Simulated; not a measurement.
# Se: biaxial against axial strain, part 2 of 2

The task, for Se: strain the cell in the xy plane and along z independently.

DFT r2SCAN, scalar-relativistic, plane waves, PAW. The steps go on from the part before.

### 11 At p = 0.080, q = -0.080

input.yaml reads:

```yaml
crystal:
  lattice:
    - [-1.8397245041, 1.8397245041, 1.5671727257]
    - [1.8397245041, -1.8397245041, 1.5671727257]
    - [1.8397245041, 1.8397245041, -1.5671727257]
  atoms:
    - { symbol: Se, position: [0.0, 0.0, 0.0] }
basis:
  ecutwfc: 500
kpoints:
  mp_grid: { grid: [20, 20, 20] }
hamiltonian:
  xc: r2scan
scf:
  occupations: { method: gaussian, width: 0.15 }
output:
  forces: true
  stress: true
  eigenvalues: true
```

Started as:

```bash
dft run input.yaml --threads 1 --pin off --max-ram 1228MiB --backend cpu --events-out ev --progress --plain --runs-dir out
```

Log:

```text
Warning: RAYON_NUM_THREADS=1 ignored (pool sized by the plan → 1); use --threads N
Engine: dft, x86_64-unknown-linux-gnu
Pseudopotentials: kind: paw
Pseudopotential: Se, paw, valence charge 16, recommended cutoff 500 eV (meta_gga), Se.paw
Functional definition: r2SCAN
  parameter k0 = 0.174
  parameter k1 = 0.065
  parameter a1 = 4.9479
  exchange = r2scan_x(k0 = k0, k1 = k1, a1 = a1)
  correlation = r2scan_c
Crystal: 1 atoms, lattice volume = 21.217 Å³
Basis set: ecut = 500 eV, 537 PW (Γ), exchange–correlation on 96×96×96 points (64 copies of the dense FFT grid, shifted against one another)
Bands: 12, of which v1, the nominal top of the filled ones, is band 8 counted from 1 (7 counted from 0)
Symmetry: 16 space group operations
Space group: I4/mmm (ITA 139), of the structure as read, at distance tolerance 2.8e-5 Å
k-points: 641 of 8000
Non-local potential: Se, projectors of the file, l = 0: 2, l = 1: 2, l = 2: 3, l = 3: 1
PAW form: soft (Blöchl's): semilocal exchange-correlation on the pseudo side does not see the compensation charge
PAW frozen core: Se, regenerated for the run's functional (the file was generated under x = pbe(κ = 0.804, μ = 0.2195149727645171), c = pbe(β = 0.06672455060314922))
PAW one-centre angular grid: Se, 590 points (default); XC on 160 Gauss nodes
Initial density: superposition of atomic densities (neutral atoms: chi_scale 0, normalization atom), corrected by the library's trained network
Initial wavefunctions: pseudopotential atomic-orbital guess
Functional: x = r2scan, c = r2scan; τ floored in thin density (d = 2e-4 eV/Å³)
SCF iter   1: F=—  HF=-5477.321733 eV  |F-HF|=—  |Δ(HF+E_count)|=         —  Δρ=2.61e-3  dr2=1.02e-3  dr2_τ=9.42e-4  ethr=1.77e-3  ⟨swp⟩=5.0  Hψ=44804  notcnv=0
preconditioner: auto → none  [metal: Δε(μ)=0.007 eV  Ē_g=15.521 eV  σ=0.150 eV  W_gap=0.03  n_scr=4 (ndim 8)  ℏωp=19.7 eV  f_vac=0.000  D(μ)=0.83/eV (n_scr^D=12)  sad-step TF]
SCF iter   2: F=—  HF=-5477.328426 eV  |F-HF|=—  |Δ(HF+E_count)|=   6.69e-3  Δρ=2.01e-3  dr2=5.99e-4  dr2_τ=1.26e-5  ethr=6.35e-6  ⟨swp⟩=2.0  Hψ=19664  notcnv=0  defer=95
SCF iter   3: F=—  HF=-5477.328968 eV  |F-HF|=—  |Δ(HF+E_count)|=   5.43e-4  Δρ=6.10e-4  dr2=5.25e-5  dr2_τ=1.74e-6  ethr=3.75e-6  ⟨swp⟩=2.0  Hψ=9511  notcnv=0  defer=95
SCF iter   4: F=—  HF=-5477.329022 eV  |F-HF|=—  |Δ(HF+E_count)|=   5.42e-5  Δρ=4.10e-5  dr2=1.95e-7  dr2_τ=1.12e-8  ethr=3.28e-7  ⟨swp⟩=2.0  Hψ=9524  notcnv=0  defer=95
iter 5 did not close the SCF: its close was put off for the readings that it lacked (scf_convergence_deferred on its scf_iter line)
SCF iter   5: F=-5477.329022 eV  HF=-5477.329023 eV  |F-HF|=4.99e-8  |Δ(HF+E_count)|=   3.03e-7  Δρ=7.46e-6  dr2=1.30e-8  dr2_τ=1.14e-9  ethr=1.22e-9  ⟨swp⟩=2.0  Hψ=12801  notcnv=0  defer=95
SCF iter   6: F=-5477.329023 eV  HF=-5477.329023 eV  |F-HF|=1.74e-9  |Δ(HF+E_count)|=   2.35e-8  Δρ=1.95e-6  dr2=4.88e-10  dr2_τ=1.33e-11  ethr=8.10e-11  ⟨swp⟩=2.5  Hψ=26031  notcnv=0
the search or the solves at the SCF's close seem to have found levels that the self-consistency loop had missed (the run counts 1). By its estimate they hold under 1e-12 electrons; where the run keeps them, the occupations were computed again with them
SCF 1 converged in 6 iterations: F = -5477.329023 eV  dr2 = 4.88e-10
SCF converged after 6 iterations
Free energy (F): -5477.329023 eV
Harris-Foulkes:  -5477.329023 eV  (|F-HF|=1.74e-9)
Internal energy: -5477.319626 eV  (E = F + TS)
E sigma→0 (E₀):  -5477.324324 eV
Entropy (-TS):   -0.009397 eV (-9.397 meV/atom)
Fermi energy:    10.225630 eV
--- Per-component energies (eV) ---
  E_band       = -368.193020
  E_kinetic    = 116.162851
  E_local      = -2111.173756  (includes V_loc(G=0)·N_el)
  E_nonlocal   = -593.572242
  E_hartree    = 1057.301634
  E_xc         = -96.861645
  E_vxc        = -104.048711  (∫ρ·V_xc dr)
  E_paw        = -1926.115233  (= ΣΔE_a)
  E_vpaw       = 204.587671  (= ΣTr[D̂ρ^β])
  E_aug_tail   = -0.000207  (compensation charges beyond the density's cutoff)
  E_vtau       = 5.247270  (kinetic-family band-sum trace: ∫τ·v_τ [+ j·A + Jᵃ·Aᵃ] dr)
  E_ewald      = -1921.296259
  E_core_change = -1.764770  (= ΣΔE_core)
  E_smearing   = -0.009397  (= −TS)
  E_closure    = 0.000000  (closes the sum)
  Σ components = -5477.329023   (vs F -5477.329023, Δ=0.00e0)
--- Forces (eV/Å), atoms counted from 1 ---
  atom   1  Se    -0.00000000    -0.00000000    -0.00000000
  max |Σ_I F_I| component: 4.93e-32 eV/Å
--- Stress (GPa, compression-positive) ---
       -4.648899       0.000000       0.000000
        0.000000      -4.648899       0.000000
        0.000000       0.000000       2.350671
  P = ⅓ Tr σ = -2.3157 GPa (-23.157 kbar)
--- Band table (eV; the first three rows and the last of 641) ---
  k-point 0: bands = ["-39.0709", "-39.0664", "-39.0664", "-39.0496", "-39.0385", "-6.2304", "12.7481", "12.7481", "13.5955", "21.1951", "21.6393", "24.6469"]
  k-point 1: bands = ["-39.0710", "-39.0664", "-39.0661", "-39.0494", "-39.0386", "-6.1842", "12.3796", "12.7599", "13.5197", "21.2939", "21.9244", "24.4928"]
  k-point 2: bands = ["-39.0711", "-39.0665", "-39.0652", "-39.0488", "-39.0388", "-6.0467", "11.4394", "12.7938", "13.3095", "21.3700", "22.6895", "24.1006"]
  k-point 640: bands = ["-39.0770", "-39.0549", "-39.0549", "-39.0468", "-39.0322", "-0.9031", "6.1553", "6.1553", "8.9487", "14.5169", "16.2647", "33.8985"]
```

It took 32 s on 1 thread of an x86-64 CPU, shared host.

The SCF converged, but the job hit its time limit in the analysis after it, so its record is incomplete and it isn't used below.

### 12 All points together

Energy above the undisturbed cell in meV/atom; points alike by symmetry are filled in, and a dash was not computed:

| p \ q | -0.080 | -0.040 | 0.000 | 0.040 | 0.080 |
| --- | --- | --- | --- | --- | --- |
| -0.080 | 460.9 | – | 232.8 | – | 155.6 |
| -0.040 | – | – | – | – | – |
| 0.000 | 86.2 | – | 0.0 | – | 30.8 |
| 0.040 | – | – | – | – | – |
| 0.080 | – | – | – | – | – |

Pressure in GPa:

| p \ q | -0.080 | -0.040 | 0.000 | 0.040 | 0.080 |
| --- | --- | --- | --- | --- | --- |
| -0.080 | 38.9 | – | 22.4 | – | 11.4 |
| -0.040 | – | – | – | – | – |
| 0.000 | 10.7 | – | 2.1 | – | -3.3 |
| 0.040 | – | – | – | – | – |
| 0.080 | – | – | – | – | – |

### 13 Outcome

The summary covers parts 1 to 2.

| quantity | value |
| --- | --- |
| highest point | 460.9 meV/atom at (p, q) = (-0.080, -0.080) |
| lowest point away from the origin | 30.8 meV/atom at (0.000, 0.080) |
| step 6, run with mp_grid.shift [0.5, 0.5, 0.5] (against step 5) | -10.6 meV/atom |

**Reading.** No computed point lies below the origin. The final runs have no spin polarisation, so no magnetic state was tried and one may lie lower.
